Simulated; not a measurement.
# SrCo2As2 (I4/mmm): equation of state, part 3 of 4

How stiff is SrCo2As2 (I4/mmm)? Energies and pressures are computed at volumes on both sides of the relaxed cell and fitted.

DFT LDA, scalar-relativistic, plane waves, PAW. Earlier steps stand in the parts before.

**4. Scaling the volume by 0.960**

input.yaml reads:

```yaml
crystal:
  lattice:
    - [-1.8862877451, 1.8862877451, 5.6889217504]
    - [1.8862877451, -1.8862877451, 5.6889217504]
    - [1.8862877451, 1.8862877451, -5.6889217504]
  atoms:
    - { symbol: Sr, position: [0.0, 0.0, 0.0] }
    - { symbol: Co, position: [0.75, 0.25, 0.5], spin: 0.27 }
    - { symbol: Co, position: [0.25, 0.75, 0.5], spin: 0.27 }
    - { symbol: As, position: [0.3580883751, 0.3580883751, 0.0] }
    - { symbol: As, position: [0.6419116249, 0.6419116249, 0.0] }
basis:
  ecutwfc: 420
  ecutrho_ratio: 4
kpoints:
  mp_grid: { grid: [14, 14, 14] }
hamiltonian:
  xc: lda
scf:
  occupations: { method: gaussian, width: 0.05 }
output:
  forces: true
  stress: true
  eigenvalues: true
  populations: true
magnetization:
  spin_polarized: true
relax:
  f_tol: 0.01
  max_steps: 40
  cell: { stress_tol: 0.1, fix: [volume] }
```

Command:

```
$ dft run input.yaml --threads 2 --pin off --max-ram 5120MiB --backend cpu --events-out ev --progress --plain --runs-dir out
```

The log of the run:

```text
Warning: RAYON_NUM_THREADS=2 ignored (pool sized by the plan → 2); use --threads N
basis.fft_grid_basis auto: the FFT boxes are laid along the combinations [[1, 0, 1], [0, 1, 1], [0, 0, 1]] of the cell's own vectors, 3.773, 3.773 and 6.283 Å long. The dense box has 27×27×45 points. Along the cell's own vectors, as sized, it would have 45×45×45, 2.78 times as many. Of the 16 symmetry operations that the crystal satisfies within crystal.symmetry.tolerance (time reversal apart; of a slab, those that keep its plane) the dense box along the cell's own vectors carries 16, and the one as laid loses 12 of those. basis.fft_grid_basis: typed keeps the cell's own vectors: state it where this run's energies or levels are differenced outside the engine with another run's, or held beside a run that keeps those vectors.
Engine: dft, aarch64-unknown-linux-gnu
Pseudopotentials: kind: paw
Pseudopotential: Sr, paw, valence charge 10, recommended cutoff 420 eV (normal), Sr.paw
Pseudopotential: Co, paw, valence charge 17, recommended cutoff 420 eV (normal), Co.paw
Pseudopotential: As, paw, valence charge 15, recommended cutoff 420 eV (normal), As.paw
Functional definition: SPW92
  exchange = slater_x
  correlation = pw_c
Crystal: 5 atoms, lattice volume = 80.967 Å³
Basis set: ecut = 420 eV, 1575 PW (Γ), FFT grids on a1+a3, a2+a3, a3
Bands: 45, of which v1, the nominal top of the filled ones, is band 37 counted from 1 (36 counted from 0)
Symmetry: 16 space group operations
Space group: I4/mmm (ITA 139), of the structure as read, at distance tolerance 4.3e-5 Å
Magnetic group: BNS 139.531 (UNI 1191), of the structure as read, at distance tolerance 4.3e-5 Å
k-points: 244 of 2744
Non-local potential: Sr, projectors of the file, l = 0: 3, l = 1: 2, l = 2: 2
Non-local potential: Co, projectors of the file, l = 0: 3, l = 1: 2, l = 2: 3, l = 3: 1
Non-local potential: As, projectors of the file, l = 0: 2, l = 1: 2, l = 2: 3, l = 3: 1
PAW form: soft (Blöchl's): semilocal exchange-correlation on the pseudo side does not see the compensation charge
PAW frozen core: Sr, regenerated for the run's functional, and the local potential with it (the file was generated under x = pbe(κ = 0.804, μ = 0.2195149727645171), c = pbe(β = 0.06672455060314922))
PAW frozen core: Co, regenerated for the run's functional, and the local potential with it (the file was generated under x = pbe(κ = 0.804, μ = 0.2195149727645171), c = pbe(β = 0.06672455060314922))
PAW frozen core: As, regenerated for the run's functional, and the local potential with it (the file was generated under x = pbe(κ = 0.804, μ = 0.2195149727645171), c = pbe(β = 0.06672455060314922))
PAW one-centre angular grid: Sr, 110 points (default); XC on 64 Gauss nodes
PAW one-centre angular grid: Co, 590 points (default); XC on 64 Gauss nodes
PAW one-centre angular grid: As, 590 points (default); XC on 64 Gauss nodes
Initial density: superposition of atomic densities (chi_scale 0.1, normalization cell, long waves kept (reshape's long-wave potential 0.01 eV rms))
Starting moments: Σ|m| = 0.54 μB on 2 of 5 sites
Initial wavefunctions: pseudopotential atomic-orbital guess
Functional: x = slater, c = lda
SCF iter   1: F=—  HF=-23121.991742 eV  |F-HF|=—  |Δ(HF+E_count)|=         —  Δρ=8.65e-2 (↑8.65e-2 ↓7.47e-2)  dr2=1.77e1  dr2_m=2.97e-2  M=0.290 μB ∫|m|=0.388 μB  β_m=0.30  ethr=3.10e-3  ⟨swp⟩=7.7  Hψ=94497  notcnv=0  defer=27
Mixer restart at iter 1: flushing history
preconditioner: auto → Kerker (q_TF=auto, 2.688 Å⁻¹)  [metal: Δε(μ)=0.001 eV  Ē_g=9.349 eV  σ=0.050 eV  W_gap=0.01  n_scr=32 (ndim 8)  ℏωp=24.8 eV  f_vac=0.000  D(μ)=3.07/eV (n_scr^D=32)]
spin=Collinear: Kerker preconditioning applied to the charge; magnetization (m = ρ↑ − ρ↓) channel mixes plain (no charge-response kernel on spin).
SCF iter   2: F=—  HF=-23117.099999 eV  |F-HF|=—  |Δ(HF+E_count)|=    4.89e0  Δρ=1.58e-2 (↑1.53e-2 ↓1.58e-2)  dr2=1.28e0  dr2_m=1.70e-2  M=0.275 μB ∫|m|=0.359 μB  β_m=0.31  ethr=3.10e-3  ⟨swp⟩=3.0  Hψ=48381  notcnv=0  defer=1435
SCF iter   3: F=—  HF=-23118.037062 eV  |F-HF|=—  |Δ(HF+E_count)|=   9.37e-1  Δρ=1.56e-2 (↑1.15e-2 ↓1.56e-2)  dr2=5.66e-1  dr2_m=8.45e-3  M=0.301 μB ∫|m|=0.359 μB  β_m=0.63  ethr=1.73e-3  ⟨swp⟩=2.2  Hψ=28356  notcnv=0  defer=1346
SCF iter   4: F=—  HF=-23120.065056 eV  |F-HF|=—  |Δ(HF+E_count)|=    2.03e0  Δρ=2.46e-2 (↑2.46e-2 ↓2.13e-2)  dr2=1.44e0  dr2_m=3.36e-3  M=0.404 μB ∫|m|=0.427 μB  β_m=0.82  ethr=7.65e-4  ⟨swp⟩=2.5  Hψ=31067  notcnv=0  defer=1344
SCF iter   5: F=—  HF=-23120.660272 eV  |F-HF|=—  |Δ(HF+E_count)|=   5.95e-1  Δρ=3.33e-3 (↑2.53e-3 ↓3.33e-3)  dr2=3.70e-2  dr2_m=1.09e-3  M=0.471 μB ∫|m|=0.504 μB  β_m=0.83  ethr=7.65e-4  ⟨swp⟩=3.0  Hψ=45034  notcnv=0  defer=1341
SCF iter   6: F=—  HF=-23120.654228 eV  |F-HF|=—  |Δ(HF+E_count)|=         —  Δρ=2.04e-3 (↑2.00e-3 ↓2.04e-3)  dr2=3.18e-2  dr2_m=8.53e-5  M=0.462 μB ∫|m|=0.498 μB  β_m=0.83  ethr=5.00e-5  ⟨swp⟩=2.1  Hψ=42095  notcnv=0  defer=1307
Mixer restart at iter 6: flushing history
SCF iter   7: F=—  HF=-23120.654916 eV  |F-HF|=—  |Δ(HF+E_count)|=   6.89e-4  Δρ=3.19e-3 (↑3.19e-3 ↓2.20e-3)  dr2=1.20e-2  dr2_m=2.43e-4  M=0.446 μB ∫|m|=0.484 μB  β_m=0.69  ethr=4.30e-5  ⟨swp⟩=2.0  Hψ=38674  notcnv=0  defer=1347
SCF iter   8: F=—  HF=-23120.652191 eV  |F-HF|=—  |Δ(HF+E_count)|=   2.73e-3  Δρ=1.14e-3 (↑1.12e-3 ↓1.14e-3)  dr2=8.70e-3  dr2_m=2.60e-6  M=0.455 μB ∫|m|=0.491 μB  β_m=0.65  ethr=1.63e-5  ⟨swp⟩=2.0  Hψ=41592  notcnv=0  defer=1347
SCF iter   9: F=—  HF=-23120.651424 eV  |F-HF|=—  |Δ(HF+E_count)|=   7.67e-4  Δρ=1.39e-3 (↑1.39e-3 ↓4.17e-4)  dr2=1.30e-3  dr2_m=2.99e-4  M=0.435 μB ∫|m|=0.472 μB  β_m=0.53  ethr=1.18e-5  ⟨swp⟩=2.2  Hψ=29905  notcnv=0  defer=1347
SCF iter  10: F=—  HF=-23120.651191 eV  |F-HF|=—  |Δ(HF+E_count)|=   2.33e-4  Δρ=2.07e-3 (↑2.07e-3 ↓5.10e-4)  dr2=1.35e-3  dr2_m=1.15e-3  M=0.412 μB ∫|m|=0.448 μB  β_m=0.77  ethr=1.76e-6  ⟨swp⟩=2.0  Hψ=31505  notcnv=0  defer=1347
SCF iter  11: F=—  HF=-23120.651194 eV  |F-HF|=—  |Δ(HF+E_count)|=   3.02e-6  Δρ=1.79e-3 (↑1.79e-3 ↓3.02e-4)  dr2=1.42e-3  dr2_m=7.52e-4  M=0.399 μB ∫|m|=0.435 μB  β_m=0.72  ethr=1.76e-6  ⟨swp⟩=1.0  Hψ=22008  notcnv=0  defer=1347
SCF iter  12: F=—  HF=-23120.651035 eV  |F-HF|=—  |Δ(HF+E_count)|=   1.59e-4  Δρ=2.26e-4 (↑2.26e-4 ↓1.86e-4)  dr2=9.56e-6  dr2_m=3.03e-5  M=0.403 μB ∫|m|=0.437 μB  β_m=0.94  ethr=1.76e-6  ⟨swp⟩=2.0  Hψ=26656  notcnv=0  defer=1344
SCF iter  13: F=—  HF=-23120.651042 eV  |F-HF|=—  |Δ(HF+E_count)|=   7.08e-6  Δρ=1.26e-4 (↑1.26e-4 ↓1.18e-4)  dr2=7.78e-7  dr2_m=1.09e-5  M=0.399 μB ∫|m|=0.432 μB  β_m=0.93  ethr=1.29e-8  ⟨swp⟩=2.0  Hψ=41092  notcnv=0  defer=1342
SCF iter  14: F=—  HF=-23120.651042 eV  |F-HF|=—  |Δ(HF+E_count)|=   2.87e-7  Δρ=8.00e-5 (↑8.00e-5 ↓5.26e-5)  dr2=4.38e-7  dr2_m=3.25e-6  M=0.397 μB ∫|m|=0.430 μB  β_m=0.97  ethr=1.05e-9  ⟨swp⟩=2.0  Hψ=35323  notcnv=0  defer=1342
SCF iter  15: F=—  HF=-23120.651042 eV  |F-HF|=—  |Δ(HF+E_count)|=   1.92e-7  Δρ=3.74e-5 (↑3.74e-5 ↓2.83e-5)  dr2=6.51e-8  dr2_m=7.98e-7  M=0.396 μB ∫|m|=0.429 μB  β_m=0.98  ethr=5.93e-10  ⟨swp⟩=1.9  Hψ=25323  notcnv=0  defer=1342
SCF iter  16: F=—  HF=-23120.651042 eV  |F-HF|=—  |Δ(HF+E_count)|=   5.31e-8  Δρ=1.05e-6 (↑1.03e-6 ↓1.05e-6)  dr2=4.84e-9  dr2_m=2.29e-10  M=0.395 μB ∫|m|=0.428 μB  β_m=0.99  ethr=8.79e-11  ⟨swp⟩=2.0  Hψ=40131  notcnv=0  defer=1342
SCF iter  17: F=—  HF=-23120.651042 eV  |F-HF|=—  |Δ(HF+E_count)|=   8.90e-9  Δρ=6.86e-6 (↑6.86e-6 ↓3.78e-6)  dr2=9.04e-8  dr2_m=1.86e-9  M=0.395 μB ∫|m|=0.428 μB  β_m=0.99  ethr=6.55e-12  ⟨swp⟩=8.6  Hψ=84948  notcnv=0
SCF iter  18: F=—  HF=-23120.651042 eV  |F-HF|=—  |Δ(HF+E_count)|=   6.84e-9  Δρ=3.65e-7 (↑2.07e-7 ↓3.65e-7)  dr2=3.43e-10  dr2_m=5.50e-12  M=0.395 μB ∫|m|=0.428 μB  β_m=1.00  ethr=6.55e-12  ⟨swp⟩=3.1  Hψ=54196  notcnv=0
SCF iter  19: F=-23120.651042 eV  HF=-23120.651042 eV  |F-HF|=4.80e-10  |Δ(HF+E_count)|=  1.46e-11  Δρ=5.21e-7 (↑5.21e-7 ↓3.01e-7)  dr2=5.42e-10  dr2_m=1.04e-11  M=0.395 μB ∫|m|=0.428 μB  ethr=1.00e-12  ⟨swp⟩=1.0  Hψ=47932  notcnv=0
SCF 1 converged in 19 iterations: F = -23120.651042 eV  dr2 = 5.42e-10
relax step   1: F+E_penalty+E_count = -23120.65104170 eV  Δ(F+E_penalty+E_count) = +0.000e0 eV  max|allowed force component| = 2.608e-1 eV/Å  Δτ_max = 0.0000 Å  P = +4.647 GPa  Ω = 80.967 Å³  fix = [volume]  reactions: volume +4.647 GPa  (19 SCF iters, dr2 threshold 1.00e-7 eV, accepted)
[... from here on, the SCF cycles and remarks between the steps are left out ...]
relax step   2: F+E_penalty+E_count = -23120.65511065 eV  Δ(F+E_penalty+E_count) = -4.069e-3 eV  max|allowed force component| = 1.032e-1 eV/Å  Δτ_max = 0.0113 Å  P = +4.059 GPa  Ω = 80.967 Å³  energy of the carried Pulay correction = +2.974e-17 eV  fix = [volume]  reactions: volume +4.059 GPa  (9 SCF iters, dr2 threshold 5.00e-7 eV, accepted)
relax step   3: F+E_penalty+E_count = -23120.65646686 eV  Δ(F+E_penalty+E_count) = -1.356e-3 eV  max|allowed force component| = 1.075e-2 eV/Å  Δτ_max = 0.0080 Å  P = +3.681 GPa  Ω = 80.967 Å³  energy of the carried Pulay correction = +1.383e-15 eV  fix = [volume]  reactions: volume +3.681 GPa  (10 SCF iters, dr2 threshold 5.00e-7 eV, accepted)
relax step   4: F+E_penalty+E_count = -23120.65669432 eV  Δ(F+E_penalty+E_count) = -2.275e-4 eV  max|allowed force component| = 1.544e-1 eV/Å  Δτ_max = 0.0099 Å  P = +3.357 GPa  Ω = 80.967 Å³  energy of the carried Pulay correction = +2.974e-17 eV  fix = [volume]  reactions: volume +3.357 GPa  (11 SCF iters, dr2 threshold 2.98e-7 eV, accepted)
relax step   5: F+E_penalty+E_count = -23120.65779708 eV  Δ(F+E_penalty+E_count) = -1.103e-3 eV  max|allowed force component| = 3.553e-2 eV/Å  Δτ_max = 0.0068 Å  P = +3.615 GPa  Ω = 80.967 Å³  energy of the carried Pulay correction = +2.974e-17 eV  fix = [volume]  reactions: volume +3.615 GPa  (9 SCF iters, dr2 threshold 5.00e-7 eV, accepted)
relax step   6: F+E_penalty+E_count = -23120.65807002 eV  Δ(F+E_penalty+E_count) = -2.729e-4 eV  max|allowed force component| = 8.752e-3 eV/Å  Δτ_max = 0.0017 Å  P = +3.717 GPa  Ω = 80.967 Å³  energy of the carried Pulay correction = -7.436e-18 eV  fix = [volume]  reactions: volume +3.717 GPa  (8 SCF iters, dr2 threshold 8.39e-8 eV, accepted)
relax step   7: F+E_penalty+E_count = -23120.65820021 eV  Δ(F+E_penalty+E_count) = -1.302e-4 eV  max|allowed force component| = 2.527e-3 eV/Å  Δτ_max = 0.0009 Å  P = +3.795 GPa  Ω = 80.967 Å³  energy of the carried Pulay correction = +1.487e-17 eV  fix = [volume]  reactions: volume +3.795 GPa  (8 SCF iters, dr2 threshold 3.37e-8 eV, accepted)
relax step   8: F+E_penalty+E_count = -23120.65829191 eV  Δ(F+E_penalty+E_count) = -9.170e-5 eV  max|allowed force component| = 2.457e-3 eV/Å  Δτ_max = 0.0000 Å  P = +3.798 GPa  Ω = 80.967 Å³  fix = [volume]  reactions: volume +3.798 GPa  stress off target by 2.88e-2 GPa on what of the cell is left free  SCF on the basis re-selected at this cell (its energy is not comparable with the rows above)  (10 SCF iters)
basis re-selected at this cell: Δ(F+E_penalty+E_count) = -9.170e-5 eV, ΔP = +0.003 GPa vs the last step (what re-selecting the basis moved, of the pressure what is left beyond the Pulay correction that the steps carried, after the strain that the cell walked since its last selection, with what the two solves' SCF thresholds leave and, on support functions, any second-order correction that the steps lacked; it is no measure of the basis error at this ecutwfc). This SCF's stress stands 2.88e-2 GPa from its target on what of the cell is left free (relax.cell.stress_tol is 1.00e-1 GPa) and its largest allowed force component is 2.46e-3 eV/Å (relax.f_tol is 1.00e-2 eV/Å): within both
SCF converged after 10 iterations
Magnetization: 0.0000 μB (37.0000 up, 37.0000 down)
Absolute magnetization: 0.0000 μB (∫|ρ↑−ρ↓|, with the PAW one-centre terms)
Spin contamination: 0.0000 ħ² per cell (⟨S²⟩ above its minimum at these occupations)
Per-site moments (μB) at R_I (Å): [(4.5514981813238455e-8, 1.2806162156485226), (2.0602303178231042e-6, 0.9329705124906718), (2.0602303177360788e-6, 0.9329705124906718), (-1.2029005037007707e-9, 0.9329705124906718), (-1.2029004661638317e-9, 0.932970512490672)]
Free energy (F): -23120.658292 eV
Harris-Foulkes:  -23120.658292 eV  (|F-HF|=1.82e-11)
Internal energy: -23120.653431 eV  (E = F + TS)
E sigma→0 (E₀):  -23120.655861 eV
Entropy (-TS):   -0.004861 eV (-0.972 meV/atom)
Fermi energy:    14.599800 eV
--- Per-component energies (eV) ---
  E_band       = -1006.481660
  E_kinetic    = 1377.960099
  E_local      = -12484.411668  (includes V_loc(G=0)·N_el)
  E_nonlocal   = -195.806348
  E_hartree    = 5808.442458
  E_xc         = -651.214433
  E_vxc        = -738.753523  (∫ρ·V_xc dr)
  E_paw        = -9017.614029  (= ΣΔE_a)
  E_vpaw       = -582.355715  (= ΣTr[D̂ρ^β])
  E_aug_tail   = 0.000075  (compensation charges beyond the density's cutoff)
  E_ewald      = -7963.290683
  E_core_change = 5.281097  (= ΣΔE_core)
  E_smearing   = -0.004861  (= −TS)
  E_closure    = -0.000000  (closes the sum)
  Σ components = -23120.658292   (vs F -23120.658292, Δ=0.00e0)
--- Forces (eV/Å), atoms counted from 1 ---
  atom   1  Sr     0.00000000    -0.00000000     0.00000000
  atom   2  Co     0.00000000     0.00000000     0.00000000
  atom   3  Co    -0.00000000     0.00000000    -0.00000000
  atom   4  As     0.00000000    -0.00000000     0.00245731
  atom   5  As    -0.00000000     0.00000000    -0.00245731
  max |Σ_I F_I| component: 4.34e-19 eV/Å
--- Stress (GPa, compression-positive) ---
        3.783298       0.000000      -0.000000
        0.000000       3.783298       0.000000
       -0.000000       0.000000       3.826509
  P = ⅓ Tr σ = 3.7977 GPa (37.977 kbar)
--- Band table (eV; the first three rows and the last of 488) ---
  k-point 0 ↑: bands = ["-79.6777", "-79.6600", "-43.4900", "-43.4900", "-43.4020", "-43.4020", "-43.3276", "-43.3078", "-21.2783", "-21.2783", "-21.2770", "-21.2770", "-21.2669", "-21.2666", "-21.2636", "-21.2593", "-21.2514", "-21.2491", "-20.5027", "-2.7491", "-2.5216", "-2.5216", "1.1038", "3.4155", "8.1569", "10.3463", "10.5449", "10.5449", "11.2953", "11.5225", "11.5225", "12.8753", "13.0007", "13.7127", "13.8139", "13.8139", "14.3425", "15.0201", "16.7892", "16.7892", "17.7531", "17.8686", "19.4522", "19.5931", "19.7289"]
[... 3 lines left out ...]
--- Relaxed structure (7 steps of the walk, 7 accepted, 1 SCFs on fresh bases) ---
  F+E_penalty+E_count = -23120.65829191 eV   max|allowed force component| = 2.457e-3 eV/Å   (the final SCF, on the basis selected at the relaxed cell)
  cell:  # Å, volume = 80.9666 Å³
    - [-1.875830481800724, 1.875830481800724, 5.75252704451502]
    - [1.875830481800724, -1.875830481800724, 5.75252704451502]
    - [1.875830481800724, 1.875830481800724, -5.75252704451502]
  atoms:
    - { symbol: Sr, position: [5.3362767430330046e-20, 5.3362767430330064e-20, 9.452374569886856e-36] }
    - { symbol: Co, position: [0.75, 0.25, 0.49999999999999994] }
    - { symbol: Co, position: [0.25, 0.75, 0.49999999999999994] }
    - { symbol: As, position: [0.3598325084596354, 0.3598325084596354, -2.2615722557734219e-35] }
    - { symbol: As, position: [0.6401674915403647, 0.6401674915403647, -4.2141719322681167e-35] }
--- Löwdin populations: 5 sites ---
  site symbol       q [e]    m [muB]
     0     Sr      8.3925    -0.0000
     1     Co     16.6587     0.0000
     2     Co     16.6587     0.0000
     3     As     15.6829     0.0000
     4     As     15.6829     0.0000
  spilling = 0.012492 (of n_electrons = 74.000000)
```

It took 7.5 min on 2 threads of Arm Neoverse V2, shared host; peak memory 1.3 GiB.

How the relaxation went:

| step | energy from step 1 (meV/atom) | largest force component (eV/Å) | pressure (GPa) | volume (Å³/atom) |
| --- | --- | --- | --- | --- |
| 1 | 0.0 | 0.261 | 4.65 | 16.193 |
| 2 | -0.8 | 0.103 | 4.06 | 16.193 |
| 3 | -1.1 | 0.011 | 3.68 | 16.193 |
| 4 | -1.1 | 0.154 | 3.36 | 16.193 |
| 5 | -1.4 | 0.036 | 3.62 | 16.193 |
| 6 | -1.4 | 0.009 | 3.72 | 16.193 |
| 7 | -1.4 | 0.003 | 3.80 | 16.193 |
| 8 | -1.5 | 0.002 | 3.80 | 16.193 |

Step 1 is the start. Step 8 repeats the geometry before it on a plane-wave basis chosen anew for the final cell, which leaves the energy as it was. The run keeps the 16 symmetry operations that it found, so it can't reach a distortion that breaks them.

In short: volume 16.193 Å³/atom, pressure 3.80 GPa, no gap, no moment left.

(Continued in part 4 of 4.)
